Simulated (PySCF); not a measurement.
# Fr2: changing the method, part 3 of 3


**5. Pbe (RKS)**

Run 3 changes functional: none (Hartree–Fock) → pbe; SCF type: RHF → RKS; step after the SCF: gradient → analyze.

File input.py:

```python
from pyscf import gto, dft

mol = gto.M(
    atom='Fr 0 0 0; Fr 0 0 4.41',
    basis='crenbl',
    ecp={'Fr': 'crenbl'},
    charge=0,
    spin=0,
    symmetry=True,
    verbose=4,
)
mf = dft.RKS(mol, xc='pbe')
mf.kernel()
mf.mulliken_pop()
mf.dip_moment()
print('orbital energies (hartree):', mf.mo_energy[..., max(0, mol.nelec[1]-3):mol.nelec[0]+3].round(4))
```

The run is started by

```console
OMP_NUM_THREADS=1 python input.py
```

Log:

```text
[... 35 set-up lines left out, the same as in an earlier log ...]
******** <class 'pyscf.dft.rks_symm.SymAdaptedRKS'> ********
method = SymAdaptedRKS
[... 12 set-up lines left out, the same as in an earlier log ...]
XC library pyscf.dft.libxc version 7.0.0
    S. Lehtola, C. Steigemann, M. J.T. Oliveira, and M. A.L. Marques.,  SoftwareX 7, 1–5 (2018)
XC functionals = pbe
    J. P. Perdew, K. Burke, and M. Ernzerhof.,  Phys. Rev. Lett. 77, 3865 (1996)
    J. P. Perdew, K. Burke, and M. Ernzerhof.,  Phys. Rev. Lett. 78, 1396 (1997)
    J. P. Perdew, K. Burke, and M. Ernzerhof.,  Phys. Rev. Lett. 77, 3865 (1996)
    J. P. Perdew, K. Burke, and M. Ernzerhof.,  Phys. Rev. Lett. 78, 1396 (1997)
radial grids:
    Treutler-Ahlrichs [JCP 102, 346 (1995); DOI:10.1063/1.469408] (M4) radial grids
[... 1 set-up line left out, the same as in an earlier log ...]
becke partition: Becke, JCP 88, 2547 (1988); DOI:10.1063/1.454033
pruning grids: <function nwchem_prune>
grids dens level: 3
symmetrized grids: True
atomic radii adjust function: <function treutler_atomic_radii_adjust>
small_rho_cutoff = 0
[... 4 set-up lines left out, the same as in an earlier log ...]
tot grids = 52480
init E= -22.7171301804523
HOMO (A1g) = -0.244824769576553  LUMO (A1u) = -0.190717437887802  gap/eV = 1.47234
cycle= 1 E= -38.3371143456127  delta_E= -15.6  |g|= 0.506  |ddm|= 64.7
HOMO (A1g) = -0.048477636198819  LUMO (A1u) = -0.0314560351759715  gap/eV = 0.46318
cycle= 2 E= -38.3521251753925  delta_E= -0.015  |g|= 0.505  |ddm|= 13.8
HOMO (A1g) = -0.0891843877130433  LUMO (A1u) = -0.0527543273156854  gap/eV = 0.99131
cycle= 3 E= -38.4573652365182  delta_E= -0.105  |g|= 0.117  |ddm|= 4.31
HOMO (A1g) = -0.0890429002172385  LUMO (A1u) = -0.0563360667099314  gap/eV = 0.89000
cycle= 4 E= -38.46211433121  delta_E= -0.00475  |g|= 0.0121  |ddm|= 0.68
HOMO (A1g) = -0.0902089013589799  LUMO (A1u) = -0.0567676998094446  gap/eV = 0.90998
cycle= 5 E= -38.4621771644146  delta_E= -6.28e-05  |g|= 0.0013  |ddm|= 0.0712
HOMO (A1g) = -0.0899359491604758  LUMO (A1u) = -0.0565609373114091  gap/eV = 0.90818
cycle= 6 E= -38.4621780563162  delta_E= -8.92e-07  |g|= 6.2e-05  |ddm|= 0.0255
HOMO (A1g) = -0.0899389086379011  LUMO (A1u) = -0.056554350960605  gap/eV = 0.90844
cycle= 7 E= -38.4621780595115  delta_E= -3.2e-09  |g|= 2.25e-05  |ddm|= 0.0021
HOMO (A1g) = -0.0899346100131905  LUMO (A1u) = -0.0565510953781957  gap/eV = 0.90841
cycle= 8 E= -38.4621780597738  delta_E= -2.62e-10  |g|= 1.42e-06  |ddm|= 0.000322
HOMO (A1g) = -0.0899347745107056  LUMO (A1u) = -0.056551071525907  gap/eV = 0.90842
Extra cycle  E= -38.4621780597726  delta_E= 1.21e-12  |g|= 2.11e-06  |ddm|= 1.84e-05
converged SCF energy = -38.4621780597726
 ** Mulliken pop  **
pop of  0 Fr 6s          -2.42552
pop of  0 Fr 7s           3.72610
pop of  0 Fr 8s          -0.79944
pop of  0 Fr 9s           1.54124
pop of  0 Fr 10s          0.88126
pop of  0 Fr 6px         -0.28124
pop of  0 Fr 6py         -0.28124
pop of  0 Fr 6pz         -0.28057
pop of  0 Fr 7px          1.20737
pop of  0 Fr 7py          1.20737
pop of  0 Fr 7pz          1.20414
pop of  0 Fr 8px          1.02292
pop of  0 Fr 8py          1.02292
pop of  0 Fr 8pz          1.02099
pop of  0 Fr 9px          0.06133
pop of  0 Fr 9py          0.06133
pop of  0 Fr 9pz          0.04661
pop of  0 Fr 10px        -0.01057
pop of  0 Fr 10py        -0.01057
pop of  0 Fr 10pz         0.04869
pop of  0 Fr 6dxy         0.00000
pop of  0 Fr 6dyz        -0.00001
pop of  0 Fr 6dz^2       -0.00047
pop of  0 Fr 6dxz        -0.00001
pop of  0 Fr 6dx2-y2      0.00000
pop of  0 Fr 7dxy         0.00000
pop of  0 Fr 7dyz         0.00002
pop of  0 Fr 7dz^2        0.00077
pop of  0 Fr 7dxz         0.00002
pop of  0 Fr 7dx2-y2      0.00000
pop of  0 Fr 8dxy         0.00000
pop of  0 Fr 8dyz         0.00013
pop of  0 Fr 8dz^2        0.00871
pop of  0 Fr 8dxz         0.00013
pop of  0 Fr 8dx2-y2      0.00000
pop of  0 Fr 9dxy         0.00000
pop of  0 Fr 9dyz         0.00006
pop of  0 Fr 9dz^2        0.02749
pop of  0 Fr 9dxz         0.00006
pop of  0 Fr 9dx2-y2      0.00000
pop of  1 Fr 6s          -2.42552
pop of  1 Fr 7s           3.72610
pop of  1 Fr 8s          -0.79944
pop of  1 Fr 9s           1.54124
pop of  1 Fr 10s          0.88126
pop of  1 Fr 6px         -0.28124
pop of  1 Fr 6py         -0.28124
pop of  1 Fr 6pz         -0.28057
pop of  1 Fr 7px          1.20737
pop of  1 Fr 7py          1.20737
pop of  1 Fr 7pz          1.20414
pop of  1 Fr 8px          1.02292
pop of  1 Fr 8py          1.02292
pop of  1 Fr 8pz          1.02099
pop of  1 Fr 9px          0.06133
pop of  1 Fr 9py          0.06133
pop of  1 Fr 9pz          0.04661
pop of  1 Fr 10px        -0.01057
pop of  1 Fr 10py        -0.01057
pop of  1 Fr 10pz         0.04869
pop of  1 Fr 6dxy         0.00000
pop of  1 Fr 6dyz        -0.00001
pop of  1 Fr 6dz^2       -0.00047
pop of  1 Fr 6dxz        -0.00001
pop of  1 Fr 6dx2-y2      0.00000
pop of  1 Fr 7dxy         0.00000
pop of  1 Fr 7dyz         0.00002
pop of  1 Fr 7dz^2        0.00077
pop of  1 Fr 7dxz         0.00002
pop of  1 Fr 7dx2-y2      0.00000
pop of  1 Fr 8dxy         0.00000
pop of  1 Fr 8dyz         0.00013
pop of  1 Fr 8dz^2        0.00871
pop of  1 Fr 8dxz         0.00013
pop of  1 Fr 8dx2-y2      0.00000
pop of  1 Fr 9dxy         0.00000
pop of  1 Fr 9dyz         0.00006
pop of  1 Fr 9dz^2        0.02749
pop of  1 Fr 9dxz         0.00006
pop of  1 Fr 9dx2-y2      0.00000
 ** Mulliken atomic charges  **
charge of    0Fr =      0.00000
charge of    1Fr =      0.00000
Dipole moment(X, Y, Z, Debye):  0.00000,  0.00000,  0.00000
orbital energies (hartree): [-0.4523 -0.4468 -0.0899 -0.0566 -0.0321 -0.0321]
```

Wall time 2.8 s (1 thread of Arm Neoverse V1, shared host); peak memory 0.31 GiB.

Result: E(SCF) = -38.462178 Eh, 8 cycles, μ = 0.00 D.

**6. Stability test**

Run 4 changes step after the SCF: gradient → stability; point-group symmetry: on → off.

File input.py:

```python
from pyscf import gto, scf

mol = gto.M(
    atom='Fr 0 0 0; Fr 0 0 4.41',
    basis='crenbl',
    ecp={'Fr': 'crenbl'},
    charge=0,
    spin=0,
    verbose=4,
)
mf = scf.RHF(mol)
mf.kernel()
mf.stability(internal=True, external=True)
mf.dip_moment()
print('orbital energies (hartree):', mf.mo_energy[..., max(0, mol.nelec[1]-3):mol.nelec[0]+3].round(4))
```

The run is started by

```console
OMP_NUM_THREADS=1 python input.py
```

Log:

```text
[... 7 set-up lines left out, the same as in an earlier log ...]
[INPUT] symmetry False subgroup None
[... 12 set-up lines left out, the same as in an earlier log ...]
******** <class 'pyscf.scf.hf.RHF'> ********
method = RHF
[... 14 set-up lines left out, the same as in an earlier log ...]
init E= -21.781923720925
  HOMO = -0.219102971298717  LUMO = -0.124079154318221  gap/eV = 2.58573
cycle= 1 E= -37.8266662949942  delta_E=  -16  |g|= 0.706  |ddm|= 71.1
  HOMO = -0.104940624587287  LUMO = 0.00981032645217694  gap/eV = 3.12253
cycle= 2 E= -37.8705948372381  delta_E= -0.0439  |g|= 0.0795  |ddm|= 10.5
  HOMO = -0.120465929124395  LUMO = 0.00604190423590212  gap/eV = 3.44245
cycle= 3 E= -37.8719399226752  delta_E= -0.00135  |g|= 0.031  |ddm|= 1.58
  HOMO = -0.117604428065076  LUMO = 0.00585810516321628  gap/eV = 3.35959
cycle= 4 E= -37.8722643506239  delta_E= -0.000324  |g|= 0.00184  |ddm|= 0.212
  HOMO = -0.117946286635797  LUMO = 0.00564221436802326  gap/eV = 3.36301
cycle= 5 E= -37.8722713827027  delta_E= -7.03e-06  |g|= 0.000592  |ddm|= 0.039
  HOMO = -0.118011329087824  LUMO = 0.00557570303546084  gap/eV = 3.36297
cycle= 6 E= -37.8722729126833  delta_E= -1.53e-06  |g|= 0.000163  |ddm|= 0.0165
  HOMO = -0.118012716801369  LUMO = 0.00556895677853708  gap/eV = 3.36283
cycle= 7 E= -37.8722730112432  delta_E= -9.86e-08  |g|= 2.43e-05  |ddm|= 0.00403
  HOMO = -0.118011709407455  LUMO = 0.00556939844424731  gap/eV = 3.36281
cycle= 8 E= -37.8722730125718  delta_E= -1.33e-09  |g|= 3.64e-06  |ddm|= 0.00128
  HOMO = -0.118011347073136  LUMO = 0.00556955124872704  gap/eV = 3.36281
cycle= 9 E= -37.8722730126023  delta_E= -3.05e-11  |g|= 7.83e-07  |ddm|= 9.68e-05
  HOMO = -0.118011467357714  LUMO = 0.00556942816692363  gap/eV = 3.36281
Extra cycle  E= -37.8722730126031  delta_E= -7.96e-13  |g|= 3.21e-07  |ddm|= 2.26e-05
converged SCF energy = -37.8722730126031
rhf_internal: lowest eigs of H = [0.28851099 0.31245797 0.31246028]
<class 'pyscf.scf.hf.RHF'> wavefunction is stable in the internal stability analysis
rhf_real2complex: lowest eigs of H = [0.03394302 0.04801542 0.04808766]
<class 'pyscf.scf.hf.RHF'> wavefunction is stable in the real -> complex stability analysis
rhf_external: lowest eigs of H = [-0.02019813 -0.00492005 -0.00491153]
<class 'pyscf.scf.hf.RHF'> wavefunction has an RHF/RKS -> UHF/UKS instability
Dipole moment(X, Y, Z, Debye): -0.00000,  0.00000,  0.00000
orbital energies (hartree): [-0.6147 -0.6094 -0.118   0.0056  0.0295  0.0295]
```

Run time: 3.9 s. Hardware: 1 thread of Arm Neoverse V1, shared host.

Result: E(SCF) = -37.872273 Eh (no change), 9 cycles, μ = 0.00 D, internal stable; real -> complex stable; RHF/RKS -> UHF/UKS unstable.

**7. Side by side**

This closing draws on all 3 parts.

| run | E(SCF) (hartree) | from base (eV) | cycles | gap (eV) | after the SCF |
| --- | --- | --- | --- | --- | --- |
| base | -37.872273 | 0 | 9 | 3.36 | n/a |
| geometry optimisation | -37.872273 | 0.0000 | 9 | 3.36 | bond 4.966 Å, -0.072 eV |
| MP2 | -37.872273 | 0.0000 | 9 | 3.36 | MP2 correlation -7.100 eV |
| pbe (RKS) | -38.462178 | not comparable | 8 | 0.91 | n/a |
| stability test | -37.872273 | 0.0000 | 9 | 3.36 | unstable: RHF/RKS -> UHF/UKS |

SCF columns refer to the geometry typed in the script.

Wall time on 1 thread of Arm Neoverse V1, shared host, start-up included: base 3.2 s; geometry optimisation 13 s; MP2 1.5 s; pbe (RKS) 2.8 s; stability test 3.9 s.

In words: A lower total energy from another functional means nothing by itself. The dearest run is “geometry optimisation”, at 13 s against 3.2 s.
